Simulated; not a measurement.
# ZrGeSe: structure and electronic properties, part 2 of 3

This session takes ZrGeSe and sets out to find the equilibrium cell, compute bands, density of states and charges and compare with the cell as listed.

DFT PBE, scalar-relativistic, plane waves, PAW. The steps go on from the part before.

## 3. The relaxation

Contents of input.yaml:

```yaml
crystal:
  lattice:
    - [3.706, 0.0, 0.0]
    - [0.0, 3.706, 0.0]
    - [0.0, 0.0, 8.271]
  atoms:
    - { symbol: Zr, position: [0.0, 0.5, 0.263] }
    - { symbol: Zr, position: [0.5, 0.0, 0.737] }
    - { symbol: Ge, position: [0.0, 0.0, 0.0] }
    - { symbol: Ge, position: [0.5, 0.5, 0.0] }
    - { symbol: Se, position: [0.0, 0.5, 0.62] }
    - { symbol: Se, position: [0.5, 0.0, 0.38] }
basis:
  ecutwfc: 420
kpoints:
  mp_grid: { grid: [10, 10, 4] }
hamiltonian:
  xc: pbe
scf:
  occupations: { method: gaussian, width: 0.1 }
output:
  forces: true
  stress: true
  eigenvalues: true
  write_density: true
  write_potential: true
  elf: true
  volumetric_format: npy
relax:
  adjacent_minimum: "off"
  f_tol: 0.005
  max_steps: 80
  cell: { stress_tol: 0.05 }
```

On the command line:

```sh
> dft run input.yaml --threads 1 --pin off --max-ram 2560MiB --backend cpu --events-out ev --progress --plain --runs-dir out
```

Standard output:

```text
Warning: RAYON_NUM_THREADS=1 ignored (pool sized by the plan → 1); use --threads N
Engine: dft, aarch64-unknown-linux-gnu
Pseudopotentials: kind: paw
Pseudopotential: Zr, paw, valence charge 12, recommended cutoff 420 eV (normal), Zr.paw
Pseudopotential: Ge, paw, valence charge 14, recommended cutoff 420 eV (normal), Ge.paw
Pseudopotential: Se, paw, valence charge 16, recommended cutoff 420 eV (normal), Se.paw
Functional definition: PBE
  parameter kappa = 0.804
  parameter beta = 0.06672455060314922
  exchange = pbe_x(kappa = kappa, mu = beta*pi^2/3)
  correlation = pbe_c(beta = beta)
Crystal: 6 atoms, lattice volume = 113.598 Å³
Basis set: ecut = 420 eV, 2219 PW (Γ), exchange–correlation on 50×50×120 points (8 copies of the dense FFT grid, shifted against one another)
Bands: 51, of which v1, the nominal top of the filled ones, is band 42 counted from 1 (41 counted from 0)
Symmetry: 16 space group operations
Space group: P4/nmm (ITA 129), of the structure as read, at distance tolerance 4.8e-5 Å
k-points: 63 of 400
Non-local potential: Zr, projectors of the file, l = 0: 3, l = 1: 2, l = 2: 2, l = 3: 2
Non-local potential: Ge, projectors of the file, l = 0: 2, l = 1: 2, l = 2: 3, l = 3: 1
Non-local potential: Se, projectors of the file, l = 0: 2, l = 1: 2, l = 2: 3, l = 3: 1
PAW form: soft (Blöchl's): semilocal exchange-correlation on the pseudo side does not see the compensation charge
PAW one-centre angular grid: Zr, 590 points (default); XC on 64 Gauss nodes
PAW one-centre angular grid: Ge, 590 points (default); XC on 64 Gauss nodes
PAW one-centre angular grid: Se, 590 points (default); XC on 64 Gauss nodes
Initial density: superposition of atomic densities (neutral atoms: chi_scale 0, normalization atom), corrected by the library's trained network
Initial wavefunctions: pseudopotential atomic-orbital guess
Functional: x = pbe(κ = 0.804, μ = 0.2195149727645171), c = pbe(β = 0.06672455060314922)
SCF iter   1: F=—  HF=-27902.062953 eV  |F-HF|=—  |Δ(HF+E_count)|=         —  Δρ=4.03e-3  dr2=3.54e-2  ethr=1.77e-3  ⟨swp⟩=6.3  Hψ=12193  notcnv=0
preconditioner: auto → Kerker (q_TF=auto, 2.594 Å⁻¹)  [metal: Δε(μ)=0.019 eV  Ē_g=7.946 eV  σ=0.100 eV  W_gap=0.10  n_scr=38 (ndim 8)  ℏωp=18.4 eV  f_vac=0.000  D(μ)=1.37/eV (n_scr^D=2)]
SCF iter   2: F=—  HF=-27902.063530 eV  |F-HF|=—  |Δ(HF+E_count)|=   5.77e-4  Δρ=2.19e-3  dr2=1.23e-2  ethr=4.22e-5  ⟨swp⟩=1.0  Hψ=3717  notcnv=0
SCF iter   3: F=—  HF=-27902.064706 eV  |F-HF|=—  |Δ(HF+E_count)|=   1.18e-3  Δρ=5.50e-4  dr2=2.01e-3  ethr=1.47e-5  ⟨swp⟩=2.0  Hψ=3442  notcnv=0
SCF iter   4: F=—  HF=-27902.064539 eV  |F-HF|=—  |Δ(HF+E_count)|=   1.67e-4  Δρ=2.74e-4  dr2=3.20e-4  ethr=2.39e-6  ⟨swp⟩=2.0  Hψ=4596  notcnv=0
SCF iter   5: F=—  HF=-27902.064431 eV  |F-HF|=—  |Δ(HF+E_count)|=   1.08e-4  Δρ=1.84e-4  dr2=7.95e-5  ethr=3.81e-7  ⟨swp⟩=2.0  Hψ=4563  notcnv=0
SCF iter   6: F=—  HF=-27902.064447 eV  |F-HF|=—  |Δ(HF+E_count)|=   1.56e-5  Δρ=3.94e-5  dr2=2.11e-6  ethr=9.46e-8  ⟨swp⟩=2.0  Hψ=3733  notcnv=0
SCF iter   7: F=—  HF=-27902.064448 eV  |F-HF|=—  |Δ(HF+E_count)|=   9.04e-7  Δρ=1.48e-5  dr2=3.31e-7  ethr=2.51e-9  ⟨swp⟩=2.0  Hψ=5608  notcnv=0
SCF iter   8: F=-27902.064447 eV  HF=-27902.064447 eV  |F-HF|=2.94e-8  |Δ(HF+E_count)|=   5.12e-7  Δρ=8.58e-6  dr2=7.29e-8  ethr=1.19e-10  ⟨swp⟩=12.1  Hψ=25852  notcnv=0
SCF 1 converged in 8 iterations: F = -27902.064447 eV  dr2 = 7.29e-8
relax step   1: F+E_penalty+E_count = -27902.06444730 eV  Δ(F+E_penalty+E_count) = +0.000e0 eV  max|allowed force component| = 4.166e-2 eV/Å  Δτ_max = 0.0000 Å  P = +2.994 GPa  Ω = 113.598 Å³  (8 SCF iters, dr2 threshold 1.00e-7 eV, accepted)
Crystal: 6 atoms, lattice volume = 120.899 Å³
Basis set: ecut = 420 eV, 2365 PW (Γ), exchange–correlation on 50×50×120 points (8 copies of the dense FFT grid, shifted against one another)
Initial density: handed on by an earlier stage of this run
Initial wavefunctions: those handed on with the density
iter 1 solved again at ethr=3.89e-4 eV; its pass at ethr=3.10e-3 eV (dr2=3.27e-1 eV) is discarded
SCF iter   1: F=—  HF=-27902.099320 eV  |F-HF|=—  |Δ(HF+E_count)|=         —  Δρ=7.12e-3  dr2=3.28e-1  ethr=3.89e-4  ⟨swp⟩=1.0  Hψ=15586  notcnv=0
preconditioner: auto → Kerker (q_TF=auto, 2.568 Å⁻¹)  [metal: Δε(μ)=0.004 eV  Ē_g=7.711 eV  σ=0.100 eV  W_gap=0.02  n_scr=38 (ndim 8)  ℏωp=17.9 eV  f_vac=0.000  D(μ)=1.20/eV (n_scr^D=2)]
SCF iter   2: F=—  HF=-27902.065570 eV  |F-HF|=—  |Δ(HF+E_count)|=   3.38e-2  Δρ=3.85e-3  dr2=1.57e-1  ethr=3.89e-4  ⟨swp⟩=1.5  Hψ=3307  notcnv=0
SCF iter   3: F=—  HF=-27902.043915 eV  |F-HF|=—  |Δ(HF+E_count)|=   2.17e-2  Δρ=1.57e-3  dr2=2.85e-2  ethr=1.87e-4  ⟨swp⟩=2.4  Hψ=4876  notcnv=0
SCF iter   4: F=—  HF=-27902.038911 eV  |F-HF|=—  |Δ(HF+E_count)|=   5.00e-3  Δρ=1.02e-3  dr2=4.03e-3  ethr=3.39e-5  ⟨swp⟩=2.0  Hψ=5534  notcnv=0
SCF iter   5: F=—  HF=-27902.038201 eV  |F-HF|=—  |Δ(HF+E_count)|=   7.09e-4  Δρ=4.09e-4  dr2=3.94e-4  ethr=4.80e-6  ⟨swp⟩=2.3  Hψ=5292  notcnv=0
SCF iter   6: F=—  HF=-27902.038199 eV  |F-HF|=—  |Δ(HF+E_count)|=   2.69e-6  Δρ=1.03e-4  dr2=2.25e-5  ethr=4.69e-7  ⟨swp⟩=2.0  Hψ=4591  notcnv=0
SCF iter   7: F=—  HF=-27902.038201 eV  |F-HF|=—  |Δ(HF+E_count)|=   2.07e-6  Δρ=3.39e-5  dr2=2.33e-6  ethr=2.68e-8  ⟨swp⟩=2.1  Hψ=4956  notcnv=0
SCF iter   8: F=—  HF=-27902.038201 eV  |F-HF|=—  |Δ(HF+E_count)|=   3.62e-7  Δρ=2.23e-5  dr2=6.45e-7  ethr=7.14e-10  ⟨swp⟩=13.1  Hψ=28648  notcnv=0
SCF iter   9: F=-27902.038201 eV  HF=-27902.038201 eV  |F-HF|=2.19e-8  |Δ(HF+E_count)|=   4.82e-7  Δρ=7.65e-6  dr2=7.32e-8  ethr=7.14e-10  ⟨swp⟩=9.4  Hψ=21994  notcnv=0
SCF 2 converged in 9 iterations: F = -27902.038201 eV  dr2 = 7.32e-8
  Residual-converged pass: ⟨swp⟩=1.0  Hψ=3468  notcnv=0  max |occ|·‖R‖ = 7.1e-9 eV (tolerance 1.0e-8 eV)  dr2=7.32e-8  dr2_onsite=2.83e-8  max |Δocc| = 6.2e-11
relax step   2: F+E_penalty+E_count = -27902.03820059 eV  Δ(F+E_penalty+E_count) = +2.625e-2 eV  max|allowed force component| = 3.022e-1 eV/Å  Δτ_max = 0.0160 Å  P = -3.473 GPa  Ω = 120.899 Å³  energy of the carried Pulay correction = -1.197e-3 eV  (9 SCF iters, dr2 threshold 6.00e-7 eV, rejected (line search))
Crystal: 6 atoms, lattice volume = 117.029 Å³
Basis set: ecut = 420 eV, 2301 PW (Γ), exchange–correlation on 50×50×120 points (8 copies of the dense FFT grid, shifted against one another)
iter 1 solved again at ethr=1.26e-4 eV; its pass at ethr=3.10e-3 eV (dr2=1.06e-1 eV) is discarded
SCF iter   1: F=—  HF=-27902.112121 eV  |F-HF|=—  |Δ(HF+E_count)|=         —  Δρ=3.83e-3  dr2=1.06e-1  ethr=1.26e-4  ⟨swp⟩=1.0  Hψ=15917  notcnv=0
preconditioner: auto → Kerker (q_TF=auto, 2.582 Å⁻¹)  [metal: Δε(μ)=0.023 eV  Ē_g=7.755 eV  σ=0.100 eV  W_gap=0.13  n_scr=38 (ndim 8)  ℏωp=18.2 eV  f_vac=0.000  D(μ)=1.33/eV (n_scr^D=2)]
SCF iter   2: F=—  HF=-27902.102176 eV  |F-HF|=—  |Δ(HF+E_count)|=   9.95e-3  Δρ=2.10e-3  dr2=5.09e-2  ethr=1.26e-4  ⟨swp⟩=1.0  Hψ=3216  notcnv=0
SCF iter   3: F=—  HF=-27902.095159 eV  |F-HF|=—  |Δ(HF+E_count)|=   7.02e-3  Δρ=8.84e-4  dr2=8.76e-3  ethr=6.06e-5  ⟨swp⟩=1.8  Hψ=3348  notcnv=0
SCF iter   4: F=—  HF=-27902.093516 eV  |F-HF|=—  |Δ(HF+E_count)|=   1.64e-3  Δρ=5.49e-4  dr2=9.81e-4  ethr=1.04e-5  ⟨swp⟩=2.0  Hψ=5727  notcnv=0
SCF iter   5: F=—  HF=-27902.093325 eV  |F-HF|=—  |Δ(HF+E_count)|=   1.92e-4  Δρ=2.43e-4  dr2=1.11e-4  ethr=1.17e-6  ⟨swp⟩=2.0  Hψ=5731  notcnv=0
SCF iter   6: F=—  HF=-27902.093321 eV  |F-HF|=—  |Δ(HF+E_count)|=   3.51e-6  Δρ=5.98e-5  dr2=6.75e-6  ethr=1.33e-7  ⟨swp⟩=2.0  Hψ=4071  notcnv=0
SCF iter   7: F=—  HF=-27902.093350 eV  |F-HF|=—  |Δ(HF+E_count)|=   2.88e-5  Δρ=3.27e-5  dr2=1.50e-6  ethr=8.04e-9  ⟨swp⟩=2.0  Hψ=5738  notcnv=0
SCF iter   8: F=—  HF=-27902.093349 eV  |F-HF|=—  |Δ(HF+E_count)|=   9.92e-7  Δρ=1.14e-5  dr2=2.10e-7  ethr=1.79e-9  ⟨swp⟩=2.0  Hψ=4728  notcnv=0
SCF iter   9: F=—  HF=-27902.093349 eV  |F-HF|=—  |Δ(HF+E_count)|=   1.70e-8  Δρ=3.35e-6  dr2=1.67e-8  ethr=2.50e-10  ⟨swp⟩=2.0  Hψ=5736  notcnv=0
SCF iter  10: F=—  HF=-27902.093349 eV  |F-HF|=—  |Δ(HF+E_count)|=   1.14e-9  Δρ=6.81e-7  dr2=7.12e-10  ethr=1.98e-11  ⟨swp⟩=2.0  Hψ=4098  notcnv=0
SCF iter  11: F=-27902.093349 eV  HF=-27902.093349 eV  |F-HF|=1.46e-11  |Δ(HF+E_count)|=  8.73e-11  Δρ=1.96e-7  dr2=5.28e-11  ethr=1.00e-12  ⟨swp⟩=4.0  Hψ=17092  notcnv=0
SCF 3 converged in 11 iterations: F = -27902.093349 eV  dr2 = 5.28e-11
relax step   3: F+E_penalty+E_count = -27902.09334903 eV  Δ(F+E_penalty+E_count) = -2.890e-2 eV  max|allowed force component| = 2.925e-2 eV/Å  Δτ_max = 0.0166 Å  P = -0.235 GPa  Ω = 117.029 Å³  energy of the carried Pulay correction = -5.722e-4 eV  (11 SCF iters, accepted)
[... 11 lines left out ...]
relax step   4: F+E_penalty+E_count = -27902.09358324 eV  Δ(F+E_penalty+E_count) = -2.342e-4 eV  max|allowed force component| = 2.994e-2 eV/Å  Δτ_max = 0.0072 Å  P = -0.048 GPa  Ω = 116.791 Å³  energy of the carried Pulay correction = -5.329e-4 eV  (7 SCF iters, dr2 threshold 1.72e-7 eV, accepted)
[... 10 lines left out ...]
relax step   5: F+E_penalty+E_count = -27902.09373456 eV  Δ(F+E_penalty+E_count) = -1.513e-4 eV  max|allowed force component| = 1.529e-3 eV/Å  Δτ_max = 0.0027 Å  P = -0.011 GPa  Ω = 116.756 Å³  energy of the carried Pulay correction = -5.273e-4 eV  (6 SCF iters, dr2 threshold 5.60e-8 eV, accepted)
Initial wavefunctions: pseudopotential atomic-orbital guess (no wavefunctions were taken with the density)
iter 1 solved again at ethr=2.69e-8 eV; its pass at ethr=3.10e-3 eV (dr2=2.26e-5 eV) is discarded
SCF iter   1: F=—  HF=-27902.089776 eV  |F-HF|=—  |Δ(HF+E_count)|=         —  Δρ=8.15e-4  dr2=1.64e-5  ethr=2.69e-8  ⟨swp⟩=3.0  Hψ=20383  notcnv=0
preconditioner: auto → Kerker (q_TF=auto, 2.583 Å⁻¹)  [metal: Δε(μ)=0.007 eV  Ē_g=7.812 eV  σ=0.100 eV  W_gap=0.04  n_scr=38 (ndim 8)  ℏωp=18.2 eV  f_vac=0.000  D(μ)=1.26/eV (n_scr^D=2)]
SCF iter   2: F=—  HF=-27902.093113 eV  |F-HF|=—  |Δ(HF+E_count)|=   3.34e-3  Δρ=4.14e-4  dr2=4.20e-6  ethr=1.95e-8  ⟨swp⟩=2.0  Hψ=3683  notcnv=0
SCF iter   3: F=—  HF=-27902.094264 eV  |F-HF|=—  |Δ(HF+E_count)|=   1.15e-3  Δρ=5.95e-6  dr2=1.81e-8  ethr=5.00e-9  ⟨swp⟩=2.0  Hψ=3625  notcnv=0
SCF iter   4: F=—  HF=-27902.094264 eV  |F-HF|=—  |Δ(HF+E_count)|=   1.56e-7  Δρ=1.98e-6  dr2=6.28e-9  ethr=2.16e-11  ⟨swp⟩=2.0  Hψ=5739  notcnv=0
SCF iter   5: F=—  HF=-27902.094264 eV  |F-HF|=—  |Δ(HF+E_count)|=  4.11e-10  Δρ=1.03e-6  dr2=3.38e-9  ethr=7.48e-12  ⟨swp⟩=2.0  Hψ=3843  notcnv=0
SCF iter   6: F=—  HF=-27902.094264 eV  |F-HF|=—  |Δ(HF+E_count)|=  2.36e-10  Δρ=3.26e-7  dr2=7.04e-10  ethr=4.03e-12  ⟨swp⟩=2.8  Hψ=5933  notcnv=0
SCF iter   7: F=—  HF=-27902.094264 eV  |F-HF|=—  |Δ(HF+E_count)|=  9.46e-11  Δρ=2.05e-7  dr2=1.39e-10  ethr=1.00e-12  ⟨swp⟩=2.0  Hψ=5635  notcnv=0
SCF iter   8: F=-27902.094264 eV  HF=-27902.094264 eV  |F-HF|=3.64e-12  |Δ(HF+E_count)|=  7.28e-12  Δρ=4.01e-8  dr2=3.17e-12  ethr=1.00e-12  ⟨swp⟩=5.0  Hψ=12462  notcnv=0
SCF 6 converged in 8 iterations: F = -27902.094264 eV  dr2 = 3.17e-12
relax step   6: F+E_penalty+E_count = -27902.09426389 eV  Δ(F+E_penalty+E_count) = -5.293e-4 eV  max|allowed force component| = 1.592e-3 eV/Å  Δτ_max = 0.0000 Å  P = -0.011 GPa  Ω = 116.756 Å³  stress off target by 1.77e-2 GPa  SCF on the basis re-selected at this cell (its energy is not comparable with the rows above)  (8 SCF iters)
basis re-selected at this cell: Δ(F+E_penalty+E_count) = -5.293e-4 eV, ΔP = +0.000 GPa vs the last step (what re-selecting the basis moved, of the pressure what is left beyond the Pulay correction that the steps carried, after the strain that the cell walked since its last selection, with what the two solves' SCF thresholds leave and, on support functions, any second-order correction that the steps lacked; it is no measure of the basis error at this ecutwfc). This SCF's stress stands 1.77e-2 GPa from its target on what of the cell is left free (relax.cell.stress_tol is 5.00e-2 GPa) and its largest allowed force component is 1.59e-3 eV/Å (relax.f_tol is 5.00e-3 eV/Å): within both
SCF converged after 8 iterations
Free energy (F): -27902.094264 eV
Harris-Foulkes:  -27902.094264 eV  (|F-HF|=3.64e-12)
Internal energy: -27902.087957 eV  (E = F + TS)
E sigma→0 (E₀):  -27902.091110 eV
Entropy (-TS):   -0.006307 eV (-1.051 meV/atom)
Fermi energy:    13.691537 eV
--- Per-component energies (eV) ---
  E_band       = -998.322813
  E_kinetic    = 1129.514588
  E_local      = -9765.244742  (includes V_loc(G=0)·N_el)
  E_nonlocal   = -196.412009
  E_hartree    = 4447.230515
  E_xc         = -687.100305
  E_vxc        = -713.389961  (∫ρ·V_xc dr)
  E_paw        = -13769.570124  (= ΣΔE_a)
  E_vpaw       = -347.251123  (= ΣTr[D̂ρ^β])
  E_aug_tail   = -0.000624  (compensation charges beyond the density's cutoff)
  E_ewald      = -9060.505256
  E_smearing   = -0.006307  (= −TS)
  E_closure    = 0.000000  (closes the sum)
  Σ components = -27902.094264   (vs F -27902.094264, Δ=0.00e0)
--- Forces (eV/Å), atoms counted from 1 ---
  atom   1  Zr     0.00000000     0.00000000    -0.00159233
  atom   2  Zr     0.00000000    -0.00000000     0.00159233
  atom   3  Ge    -0.00000000    -0.00000000    -0.00000000
  atom   4  Ge     0.00000000     0.00000000     0.00000000
  atom   5  Se     0.00000000     0.00000000     0.00129660
  atom   6  Se    -0.00000000    -0.00000000    -0.00129660
  max |Σ_I F_I| component: 2.17e-19 eV/Å
--- Stress (GPa, compression-positive) ---
       -0.017730       0.000000       0.000000
        0.000000      -0.017730      -0.000000
        0.000000      -0.000000       0.003082
  P = ⅓ Tr σ = -0.0108 GPa (-0.108 kbar)
--- Band table (eV; the first three rows and the last of 63) ---
  k-point 0: bands = ["-36.0965", "-36.0963", "-34.6259", "-34.6242", "-34.6190", "-34.6181", "-34.6066", "-34.6066", "-34.6045", "-34.6045", "-34.6017", "-34.6009", "-14.1501", "-14.1205", "-14.0931", "-14.0931", "-14.0928", "-14.0928", "-11.0852", "-10.9788", "-10.8581", "-10.8378", "-10.8378", "-10.7816", "-10.7506", "-10.7506", "-10.7046", "-10.6849", "-1.1675", "0.2115", "1.6932", "8.3272", "8.7033", "9.6355", "10.0744", "10.0744", "11.0844", "11.0844", "11.5295", "11.8927", "11.8927", "12.7823", "13.3789", "13.9272", "14.7412", "14.8642", "14.9071", "14.9071", "16.2922", "17.3437", "17.3437"]
  k-point 1: bands = ["-36.0965", "-36.0963", "-34.6259", "-34.6242", "-34.6190", "-34.6181", "-34.6066", "-34.6066", "-34.6045", "-34.6045", "-34.6017", "-34.6009", "-14.1466", "-14.1241", "-14.0944", "-14.0944", "-14.0914", "-14.0914", "-11.0853", "-10.9788", "-10.8581", "-10.8378", "-10.8378", "-10.7816", "-10.7506", "-10.7506", "-10.7045", "-10.6849", "-1.1380", "0.1431", "1.7360", "7.8672", "9.5161", "9.6518", "10.0980", "10.0980", "11.0156", "11.0156", "11.4354", "11.9299", "11.9299", "12.0912", "13.5518", "14.1201", "14.7542", "14.8504", "15.0144", "15.0144", "16.1501", "17.1508", "17.1508"]
  k-point 2: bands = ["-36.0965", "-36.0963", "-34.6259", "-34.6242", "-34.6190", "-34.6181", "-34.6066", "-34.6066", "-34.6045", "-34.6045", "-34.6017", "-34.6009", "-14.1411", "-14.1296", "-14.0951", "-14.0951", "-14.0908", "-14.0908", "-11.0852", "-10.9788", "-10.8581", "-10.8378", "-10.8378", "-10.7816", "-10.7506", "-10.7506", "-10.7045", "-10.6849", "-1.1061", "0.0749", "1.7762", "7.6576", "9.6688", "10.1242", "10.1242", "10.6520", "10.8839", "10.9490", "10.9490", "11.3500", "11.9624", "11.9624", "13.7256", "14.4016", "14.7727", "14.8309", "15.1386", "15.1386", "15.8352", "16.9481", "16.9481"]
  k-point 62: bands = ["-36.0833", "-36.0833", "-34.6234", "-34.6234", "-34.6173", "-34.6173", "-34.6070", "-34.6070", "-34.6044", "-34.6044", "-34.6012", "-34.6012", "-14.2096", "-14.2096", "-14.2085", "-14.2085", "-14.1030", "-14.1030", "-10.9638", "-10.9638", "-10.8631", "-10.8631", "-10.8465", "-10.8465", "-10.7430", "-10.7430", "-10.7053", "-10.7053", "0.2080", "0.2080", "5.5785", "5.5785", "7.7782", "7.7782", "7.8019", "7.8019", "10.0561", "10.0561", "10.3325", "10.3325", "11.4710", "11.4710", "14.9196", "14.9196", "16.2201", "16.2201", "16.4181", "16.4181", "16.8316", "16.8316", "18.0816"]
--- Relaxed structure (5 steps of the walk, 4 accepted, 1 SCFs on fresh bases) ---
  F+E_penalty+E_count = -27902.09426389 eV   max|allowed force component| = 1.592e-3 eV/Å   (the final SCF, on the basis selected at the relaxed cell)
  cell:  # Å, volume = 116.7563 Å³
    - [3.730080043316317, 1.3816378643908852e-35, -5.894989986340331e-34]
    - [-1.3816378643908852e-35, 3.730080043316317, -1.0132011005533157e-34]
    - [-1.3156357064814515e-33, -2.2612483277594377e-34, 8.391585262839856]
  atoms:
    - { symbol: Zr, position: [-4.352319988328485e-34, 0.5, 0.2618126717965294] }
    - { symbol: Zr, position: [0.5, 8.25531560642239e-36, 0.7381873282034703] }
    - { symbol: Ge, position: [-1.2748374936107314e-34, 9.067313862791814e-36, -8.738984987591379e-21] }
    - { symbol: Ge, position: [0.5, 0.5, -8.738984987591052e-21] }
    - { symbol: Se, position: [5.001918960809349e-34, 0.5, 0.6214581181083639] }
    - { symbol: Se, position: [0.5, -1.7728628597398927e-35, 0.3785418818916359] }
```

It took 3.4 min on 1 thread of Arm Neoverse V1, shared host; peak memory 0.58 GiB.

Step by step:

| step | energy from step 1 (eV/cell) | largest force component (eV/Å) | pressure (GPa) | volume (Å³) |
| --- | --- | --- | --- | --- |
| 1 | 0.0000 | 0.0417 | 2.99 | 113.60 |
| 2 | 0.0262 | 0.3022 | -3.47 | 120.90 |
| 3 | -0.0289 | 0.0292 | -0.23 | 117.03 |
| 4 | -0.0291 | 0.0299 | -0.05 | 116.79 |
| 5 | -0.0293 | 0.0015 | -0.01 | 116.76 |
| 6 | -0.0298 | 0.0016 | -0.01 | 116.76 |

Step 1 is the start. Step 6 repeats the geometry before it on a plane-wave basis chosen anew for that cell, so its energy need not be comparable with the rows above. Step 2 was tried and not accepted.

|  | before | after | change |
| --- | --- | --- | --- |
| a (Å) | 3.706 | 3.730 | +0.6 % |
| b (Å) | 3.706 | 3.730 | +0.6 % |
| c (Å) | 8.271 | 8.392 | +1.5 % |
| volume (Å³/atom) | 18.93 | 19.46 | +2.8 % |
| shortest distance (Å) | 2.621 | 2.638 | +0.6 % |
| space group (0.01 Å) | P4/nmm | P4/nmm | same |

The run keeps the 16 symmetry operations of the start, so it could not have lowered the symmetry.

Density in a lattice plane of the grid's cell (edges 3.73 and 8.39 Å, at 0.000 of the third edge), which holds Zr and Ge and Se.

Values in e/Å³, 12 rows by 6 columns:
```
 1.49  0.54  0.24  0.17  0.24  0.54
 0.24  0.23  0.59  1.40  0.59  0.23
 0.12  0.21  2.73  3.24  2.73  0.21
 0.11  0.15  1.14  3.04  1.14  0.15
 0.07  0.08  0.14  0.22  0.14  0.08
 0.05  0.09  0.33  0.59  0.33  0.09
 0.07  0.24  1.96 18.00  1.96  0.24
 0.11  0.28  1.63 11.94  1.63  0.28
 0.12  0.15  0.29  0.40  0.29  0.15
 0.24  0.15  0.08  0.07  0.08  0.15
 1.49  0.48  0.13  0.07  0.13  0.48
56.59  2.09  0.23  0.08  0.23  2.09
```
Columns run along the first of these edges and rows up along the second, over one cell in 6 and 12 even steps from the bottom left corner. Atoms in the plane (fractional): Zr at (0.50, 0.74), Ge at (1.00, 1.00), Se at (0.50, 0.38).

ELF in the same plane.

Ten even steps from '0' (0.03) to '9' (0.85):
```
0145323541
5565111565
7752343257
5316989613
2118717811
1117858711
1103787301
0000111000
0002565200
0027999720
0168989861
0388525883
1489525984
1378878873
2246777642
5422222224
7741000147
5553000355
0133101331
3034212430
```
Columns run along the first of these edges and rows up along the second, over one cell in 10 and 20 even steps from the bottom left corner. Atoms in the plane (fractional): Zr at (0.50, 0.74), Ge at (1.00, 1.00), Se at (0.50, 0.38).

Both are smooth fields of the valence electrons: close to the nuclei they are not physical.

The highest ELF values outside the cores: 0.86 in the shell around Se, 0.8 Å from Se; 0.69 beside Ge, off the lines to its neighbours, 1.2 Å from Ge.

(Continued in part 3 of 3.)
